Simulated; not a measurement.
**Ba2MnMoO6 (database structure): how the settings move a single-point run**

Aim: see which settings change the result for Ba2MnMoO6 (database structure), by how much, and at what cost.

Method: reference: DFT r2SCAN, plane waves, PAW, scalar-relativistic, no spin polarisation.

## (1) Starting point

Symmetry: Fm-3m, No. 225, cubic system. Conventional cell: a = 8.104 Å, b = 8.104 Å, c = 8.104 Å, α = 90.00°, β = 90.00°, γ = 90.00°. Mn (site symmetry m-3m) has 6 O at 2.14 Å as nearest neighbours. O (site symmetry 4mm) has 1 Mo at 1.91 Å and 1 Mn at 2.14 Å as nearest neighbours. Around Mo (site symmetry m-3m) lie 6 O at 1.91 Å. Around Ba (site symmetry -43m) lie 12 O at 2.87 Å.

Structure file:

```
CELL_PARAMETERS angstrom
0.00000 4.05218 4.05218
4.05218 0.00000 4.05218
4.05218 4.05218 0.00000
ATOMIC_POSITIONS crystal
Mn 0.00000 0.00000 0.00000
O 0.73570 0.26430 0.26430
O 0.26430 0.73570 0.26430
O 0.26430 0.73570 0.73570
O 0.73570 0.26430 0.73570
O 0.26430 0.26430 0.73570
O 0.73570 0.73570 0.26430
Mo 0.50000 0.50000 0.50000
Ba 0.25000 0.25000 0.25000
Ba 0.75000 0.75000 0.75000
```

## (2) Reference

File input.yaml:

```yaml
crystal:
  lattice:
    - [0.0, 4.052184, 4.052184]
    - [4.052184, 0.0, 4.052184]
    - [4.052184, 4.052184, 0.0]
  atoms:
    - { symbol: Mn, position: [0.0, 0.0, 0.0] }
    - { symbol: O, position: [0.7357, 0.2643, 0.2643] }
    - { symbol: O, position: [0.2643, 0.7357, 0.2643] }
    - { symbol: O, position: [0.2643, 0.7357, 0.7357] }
    - { symbol: O, position: [0.7357, 0.2643, 0.7357] }
    - { symbol: O, position: [0.2643, 0.2643, 0.7357] }
    - { symbol: O, position: [0.7357, 0.7357, 0.2643] }
    - { symbol: Mo, position: [0.5, 0.5, 0.5] }
    - { symbol: Ba, position: [0.25, 0.25, 0.25] }
    - { symbol: Ba, position: [0.75, 0.75, 0.75] }
  symmetry: { tolerance: 0.0003 }
kpoints:
  mp_grid: { grid: [4, 4, 4], shift: [0, 0, 0] }
magnetization:
  spin_polarized: false
scf:
  occupations: { method: fermi_dirac, width: 0.1059 }
hamiltonian:
  pseudopotentials: { kind: paw }
  xc: r2scan
basis:
  ecutwfc: 500
output:
  forces: true
  stress: true
  eigenvalues: true
  write_density: true
  write_potential: true
  elf: true
  volumetric_format: npy
```

On the command line:

```
> dft run input.yaml --threads 1 --pin off --max-ram 2560MiB --backend cpu --events-out ev --progress --plain --runs-dir out
```

The program printed (excerpt; [...] marks lines left out):

```text
Warning: RAYON_NUM_THREADS=1 ignored (pool sized by the plan → 1); use --threads N
[...]
Pseudopotentials: kind: paw
Pseudopotential: Mn, paw, valence charge 15, recommended cutoff 500 eV (meta_gga), Mn.paw
Pseudopotential: O, paw, valence charge 6, recommended cutoff 500 eV (meta_gga), O.paw
Pseudopotential: Mo, paw, valence charge 14, recommended cutoff 500 eV (meta_gga), Mo.paw
Pseudopotential: Ba, paw, valence charge 10, recommended cutoff 500 eV (meta_gga), Ba.paw
Functional definition: r2SCAN
[...]
Crystal: 10 atoms, lattice volume = 133.075 Å³
Basis set: ecut = 500 eV, 3383 PW (Γ), exchange–correlation on 180×180×180 points (64 copies of the dense FFT grid, shifted against one another)
Bands: 53, of which v1, the nominal top of the filled ones, is band 43 counted from 1 (42 counted from 0)
Symmetry: 48 space group operations
Space group: Fm-3m (ITA 225), of the structure as read, at distance tolerance 1.5e-3 Å
k-points: 8 of 64
[...]
SCF iter   1: F=—  HF=-24220.565632 eV  |F-HF|=—  |Δ(HF+E_count)|=         —  Δρ=1.74e-2  dr2=5.70e-1  dr2_τ=5.35e-1  ethr=1.77e-3  ⟨swp⟩=9.6  Hψ=1809  notcnv=0
[...]
SCF iter  10: F=-24220.798132 eV  HF=-24220.798132 eV  |F-HF|=5.35e-9  |Δ(HF+E_count)|=   4.30e-8  Δρ=3.03e-6  dr2=1.04e-8  dr2_τ=3.44e-10  ethr=1.18e-10  ⟨swp⟩=14.6  Hψ=2957  notcnv=0
[...]
SCF converged after 10 iterations
Free energy (F): -24220.798132 eV
[...]
E sigma→0 (E₀):  -24220.693527 eV
Entropy (-TS):   -0.209209 eV (-20.921 meV/atom)
Fermi energy:    12.095289 eV
[...]
--- Forces (eV/Å), atoms counted from 1 ---
  atom   1  Mn    -0.00000000     0.00000000    -0.00000000
  atom   2  O     -1.84091161     0.00000000     0.00000000
  atom   3  O     -0.00000000    -1.84091161     0.00000000
  atom   4  O      1.84091161    -0.00000000     0.00000000
  atom   5  O      0.00000000     1.84091161     0.00000000
  atom   6  O      0.00000000    -0.00000000    -1.84091161
  atom   7  O      0.00000000     0.00000000     1.84091161
  atom   8  Mo     0.00000000    -0.00000000     0.00000000
[...]
--- Stress (GPa, compression-positive) ---
       -3.380790      -0.000000      -0.000000
        0.000000      -3.380790       0.000000
        0.000000      -0.000000      -3.380790
  P = ⅓ Tr σ = -3.3808 GPa (-33.808 kbar)
--- Band table (eV; the first three rows and the last of 8) ---
[...]
```

Wall time 6.8 s (1 thread of Intel Xeon 6975P-C (Granite Rapids), shared host); peak memory 0.88 GiB.

## (3) Again, with n_extra_bands 1

Edit input.yaml of step 2 so:

```diff
@@ -23,2 +23,3 @@
   occupations: { method: fermi_dirac, width: 0.1059 }
+  n_extra_bands: 1
 hamiltonian:
@@ -32,5 +33 @@
   eigenvalues: true
-  write_density: true
-  write_potential: true
-  elf: true
-  volumetric_format: npy
```

On the command line:

```
> dft run input.yaml --threads 1 --pin off --max-ram 2560MiB --backend cpu --events-out ev --progress --plain --runs-dir out
```

The program printed (excerpt; [...] marks lines left out):

```text
Warning: RAYON_NUM_THREADS=1 ignored (pool sized by the plan → 1); use --threads N
scf.n_extra_bands = 1 over 43 filled bands (N_el = 85.0): the run solves 44 bands
[...]
[... 6 set-up lines as earlier in the session ...]
[...]
Crystal: 10 atoms, lattice volume = 133.075 Å³
Basis set: ecut = 500 eV, 3383 PW (Γ), exchange–correlation on 180×180×180 points (64 copies of the dense FFT grid, shifted against one another)
Bands: 44, of which v1, the nominal top of the filled ones, is band 43 counted from 1 (42 counted from 0)
[...]
SCF converged after 10 iterations
Free energy (F): -24220.798131 eV
[...]
E sigma→0 (E₀):  -24220.693533 eV
Entropy (-TS):   -0.209197 eV (-20.920 meV/atom)
Fermi energy:    12.095279 eV
[...]
--- Forces (eV/Å), atoms counted from 1 ---
  atom   1  Mn    -0.00000000     0.00000000    -0.00000000
  atom   2  O     -1.84088532     0.00000000    -0.00000000
  atom   3  O      0.00000000    -1.84088532     0.00000000
  atom   4  O      1.84088532    -0.00000000     0.00000000
  atom   5  O      0.00000000     1.84088532     0.00000000
  atom   6  O      0.00000000     0.00000000    -1.84088532
  atom   7  O     -0.00000000     0.00000000     1.84088532
  atom   8  Mo     0.00000000    -0.00000000     0.00000000
[...]
--- Stress (GPa, compression-positive) ---
       -3.380746      -0.000000       0.000000
       -0.000000      -3.380746      -0.000000
        0.000000      -0.000000      -3.380746
  P = ⅓ Tr σ = -3.3807 GPa (-33.807 kbar)
--- Band table (eV; the first three rows and the last of 8) ---
[...]
```

Wall time 5.6 s (1 thread of Intel Xeon 6975P-C (Granite Rapids), shared host); peak memory 0.88 GiB.

With the changed band count the energy agrees within 0.5 meV/atom.

## (4) Again, with xc lda, ecutrho_ratio 8

Edit input.yaml of step 2 so:

```diff
@@ -25,5 +25,6 @@
   pseudopotentials: { kind: paw }
-  xc: r2scan
+  xc: lda
 basis:
   ecutwfc: 500
+  ecutrho_ratio: 8
 output:
@@ -32,5 +33 @@
   eigenvalues: true
-  write_density: true
-  write_potential: true
-  elf: true
-  volumetric_format: npy
```

On the command line:

```
> dft run input.yaml --threads 1 --pin off --max-ram 2560MiB --backend cpu --events-out ev --progress --plain --runs-dir out
```

The program printed (excerpt; [...] marks lines left out):

```text
Warning: RAYON_NUM_THREADS=1 ignored (pool sized by the plan → 1); use --threads N
[...]
[... 1 set-up line as earlier in the session ...]
Pseudopotential: Mn, paw, valence charge 15, recommended cutoff 420 eV (normal), Mn.paw
Pseudopotential: O, paw, valence charge 6, recommended cutoff 420 eV (normal), O.paw
Pseudopotential: Mo, paw, valence charge 14, recommended cutoff 420 eV (normal), Mo.paw
Pseudopotential: Ba, paw, valence charge 10, recommended cutoff 420 eV (normal), Ba.paw
Functional definition: SPW92
[...]
Crystal: 10 atoms, lattice volume = 133.075 Å³
Basis set: ecut = 500 eV, 3383 PW (Γ)
Bands: 53, of which v1, the nominal top of the filled ones, is band 43 counted from 1 (42 counted from 0)
[... 2 set-up lines as earlier in the session ...]
k-points: 8 of 64
[...]
SCF converged after 8 iterations
Free energy (F): -23582.997958 eV
[...]
E sigma→0 (E₀):  -23582.889018 eV
Entropy (-TS):   -0.217880 eV (-21.788 meV/atom)
Fermi energy:    11.993126 eV
[...]
--- Forces (eV/Å), atoms counted from 1 ---
  atom   1  Mn    -0.00000000     0.00000000     0.00000000
  atom   2  O     -1.99857313     0.00000000     0.00000000
  atom   3  O     -0.00000000    -1.99857313    -0.00000000
  atom   4  O      1.99857313    -0.00000000    -0.00000000
  atom   5  O      0.00000000     1.99857313    -0.00000000
  atom   6  O     -0.00000000    -0.00000000    -1.99857313
  atom   7  O     -0.00000000    -0.00000000     1.99857313
  atom   8  Mo     0.00000000    -0.00000000     0.00000000
[...]
--- Stress (GPa, compression-positive) ---
      -11.518292       0.000000       0.000000
       -0.000000     -11.518292      -0.000000
        0.000000       0.000000     -11.518292
  P = ⅓ Tr σ = -11.5183 GPa (-115.183 kbar)
--- Band table (eV; the first three rows and the last of 8) ---
[...]
```

Run time: 3.2 s. Hardware: 1 thread of Intel Xeon 6975P-C (Granite Rapids), shared host; peak memory 0.57 GiB.

Total energies don't compare across a change of functional; the pressure goes from -3.4 to -11.5 GPa and the largest force goes from 1.84 to 2.00 eV/Å. The numerical grids changed too.

## (5) Variant: hubbard.sites [{species: Mo, l: d, u_eff: 6.0}], hubbard.double_counting fll

Edit input.yaml of step 2 so:

```diff
@@ -26,2 +26,3 @@
   xc: r2scan
+  hubbard: { sites: [{ species: Mo, l: d, u_eff: 6.0 }], double_counting: fll }
 basis:
@@ -32,5 +33 @@
   eigenvalues: true
-  write_density: true
-  write_potential: true
-  elf: true
-  volumetric_format: npy
```

On the command line:

```
> dft run input.yaml --threads 1 --pin off --max-ram 2560MiB --backend cpu --events-out ev --progress --plain --runs-dir out
```

The program printed (excerpt; [...] marks lines left out):

```text
Warning: RAYON_NUM_THREADS=1 ignored (pool sized by the plan → 1); use --threads N
Mn: projections on atomic orbitals take those of the free atom [Ne] 3s2 3p6 3d5 4s2, of charge +0.00 (hamiltonian.pseudopotentials.projection_atoms); the dataset's partial waves leave at most 9.0e-7 of an orbital's norm unspanned inside its sphere
O: projections on atomic orbitals take those of the free atom [He] 2s2 2p4, of charge +0.00 (hamiltonian.pseudopotentials.projection_atoms); the dataset's partial waves leave at most 1.9e-8 of an orbital's norm unspanned inside its sphere
Mo: projections on atomic orbitals take those of the free atom [Ar 3d10] 4s2 4p6 4d5 5s1, of charge +0.00 (hamiltonian.pseudopotentials.projection_atoms); the dataset's partial waves leave at most 6.0e-6 of an orbital's norm unspanned inside its sphere
[...]
SCF converged after 17 iterations
Free energy (F): -24213.571702 eV
[...]
E sigma→0 (E₀):  -24213.466495 eV
Entropy (-TS):   -0.210413 eV (-21.041 meV/atom)
Fermi energy:    12.164425 eV
[...]
--- Forces (eV/Å), atoms counted from 1 ---
  atom   1  Mn    -0.00000000    -0.00000000     0.00000000
  atom   2  O     -1.78057524     0.00000000     0.00000000
  atom   3  O     -0.00000000    -1.78057524     0.00000000
  atom   4  O      1.78057524     0.00000000    -0.00000000
  atom   5  O      0.00000000     1.78057524    -0.00000000
  atom   6  O     -0.00000000    -0.00000000    -1.78057524
  atom   7  O      0.00000000     0.00000000     1.78057524
  atom   8  Mo     0.00000000    -0.00000000     0.00000000
[...]
--- Stress (GPa, compression-positive) ---
       -3.187674       0.000000      -0.000000
        0.000000      -3.187674       0.000000
        0.000000       0.000000      -3.187674
  P = ⅓ Tr σ = -3.1877 GPa (-31.877 kbar)
--- Band table (eV; the first three rows and the last of 8) ---
[...]
Occupation matrices written to <dir>
```

It took 11 s on 1 thread of Intel Xeon 6975P-C (Granite Rapids), shared host; peak memory 0.95 GiB.

Changing the Hubbard U moves the energy by +722.6 meV/atom, and the largest force goes from 1.84 to 1.78 eV/Å. The U term adds an energy of its own, so the shift says nothing about which run is better.

## (6) The same system, input altered

Edit input.yaml of step 2 so:

```diff
@@ -22,3 +22,3 @@
 scf:
-  occupations: { method: fermi_dirac, width: 0.1059 }
+  occupations: { method: tetrahedron }
 hamiltonian:
@@ -27,3 +27,3 @@
 basis:
-  ecutwfc: 500
+  ecutwfc: "250 eV"
 output:
@@ -36 +36,2 @@
   volumetric_format: npy
+total_charge: 1
```

On the command line:

```
> dft run input.yaml --threads 1 --pin off --max-ram 2560MiB --backend cpu --events-out ev --progress --plain --runs-dir out
```

The program printed (excerpt; [...] marks lines left out):

```text
Warning: output.forces, output.stress, relax.cell or npt_langevin: where a Kohn–Sham band that disperses or a degenerate level is filled in part under the method tetrahedron, the forces or the stress that this run publishes need not agree with its energy (scf.occupations.method in the [...]
Warning: basis.ecutwfc = 250 eV is below the records' recommended 500 eV, and the density's cutoff is lower with it unless basis.ecutrho_ratio is high enough to keep the records' density cutoff: compare with a run at a higher cutoff
Warning: RAYON_NUM_THREADS=1 ignored (pool sized by the plan → 1); use --threads N
band count auto-derived: 53 (N_el = 84.0; filled up to band 42; 52 by the electrons, moments and atoms)
[...]
[... 6 set-up lines as earlier in the session ...]
[...]
SCF converged after 10 iterations
Stability not checked: this state was not tested for a lower state beside it, because cold or Methfessel-Paxton smearing, or corrected tetrahedra, fill the levels in a way that the test cannot read (fill_not_monotonic; see scf.lower_state_search)
Free energy (F): -24219.715236 eV
[...]
E sigma→0 (E₀):  -24219.715236 eV
Entropy (-TS):   -0.014190 eV (-1.419 meV/atom)
Fermi energy:    10.780274 eV
[...]
--- Forces (eV/Å), atoms counted from 1 ---
  atom   1  Mn    -0.00000000    -0.00000000     0.00000000
  atom   2  O     -1.99661133     0.00000000    -0.00000000
  atom   3  O     -0.00000000    -1.99661133     0.00000000
  atom   4  O      1.99661133    -0.00000000    -0.00000000
  atom   5  O      0.00000000     1.99661133    -0.00000000
  atom   6  O      0.00000000    -0.00000000    -1.99661133
  atom   7  O      0.00000000    -0.00000000     1.99661133
  atom   8  Mo     0.00000000    -0.00000000     0.00000000
[...]
--- Stress (GPa, compression-positive) ---
        0.611052      -0.000000       0.000000
       -0.000000       0.611052      -0.000000
        0.000000      -0.000000       0.611052
  P = ⅓ Tr σ = 0.6111 GPa (6.111 kbar)
--- Band table (eV; the first three rows and the last of 8) ---
[...]
```

Run time: 2.8 s. Hardware: 1 thread of Intel Xeon 6975P-C (Granite Rapids), shared host; peak memory 0.51 GiB.

## (7) Checking the result

The run converged and reported no error, with warnings (band table not solved further, cutoff below recommended, tetrahedron derivatives may miss energy slope). Its log warns: «output.forces, output.stress, relax.cell or npt_langevin: where a Kohn–Sham band that disperses or a degenerate level is filled in part under the method tetrahedron ...»

In the input, total_charge is 1. The typed charge changes the electron count, so this is no longer the system that was meant.

To undo it: delete total_charge (the default then holds).

A change of charge puts the total energy on another scale; the pressure goes from -3.4 to 0.6 GPa and the largest force goes from 1.84 to 2.00 eV/Å. The smearing and cutoff changed too. The cutoff is under what these potentials recommend, as the log warns, so basis error is mixed in. Cost: 2.8 s against 6.8 s.

## (8) Side by side

```tsv
run	ending	energy change	pressure (GPa)	gap (eV)	force (eV/Å)	cycles	time
reference	converged	0	-3.4	0.00	1.84	10	6.8 s
1: n_extra_bands 1	converged	0.0 meV/atom	-3.4	0.00	1.84	10	5.6 s
2: xc lda, ecutrho_ratio 8	converged	not comparable	-11.5	0.00	2.00	8	3.2 s
3: hubbard.sites [{species: Mo, l: d, u_eff: 6.0}], hubbard.double_counting fll	converged	+722.6 meV/atom (U changed: no physical gain or loss)	-3.2	0.00	1.78	17	11 s
4: occupations.method tetrahedron, ecutwfc 250 eV, total_charge 1, width left out	converged	not comparable	0.6	0.00	2.00	10	2.8 s
```

Times don't compare one to one where runs were asked for different outputs or read a saved state (see the inputs); cycles may leave out searches for a lower state.

Residual by cycle in the longest SCF loop of each run; runs are numbered as in the table. The quantity is the density residual dr2, in eV.

```tsv
cycle	reference	run 1	run 2	run 3	run 4
1	0.57	0.568	0.354	156	0.66
2	0.0341	0.0321	0.0473	236	0.322
4	0.0263	0.0325	2.3e-4	12.9	0.084
5	0.00478	0.00582	3.5e-5	6.25	0.0164
7	4.2e-5	5.4e-5	1.3e-7	1.73	2.1e-4
8	3.9e-6	5.1e-6	1.5e-8	1.51	7.4e-6
10	1.0e-8	9.0e-9	-	0.636	4.9e-8
11	-	-	-	0.0435	-
13	-	-	-	0.0023	-
14	-	-	-	1.3e-4	-
16	-	-	-	1.5e-7	-
17	-	-	-	6.3e-9	-
```

**Reading.** «n_extra_bands 1» leaves the energy as it was. Run 4 ran under the cutoff that the potentials recommend, as the log warns, so basis error is mixed into its values. A changed U is a change of model: its shifts are not errors of convergence. The reference leaves spin out although Mn and Mo can carry a moment, so its state need not be the lowest.

The reference is no final answer either: its mesh is coarse for a cell with so small a gap or none; the cell is far from equilibrium (-3 GPa, forces up to 1.8 eV/Å), so its values aren't those of the relaxed material.
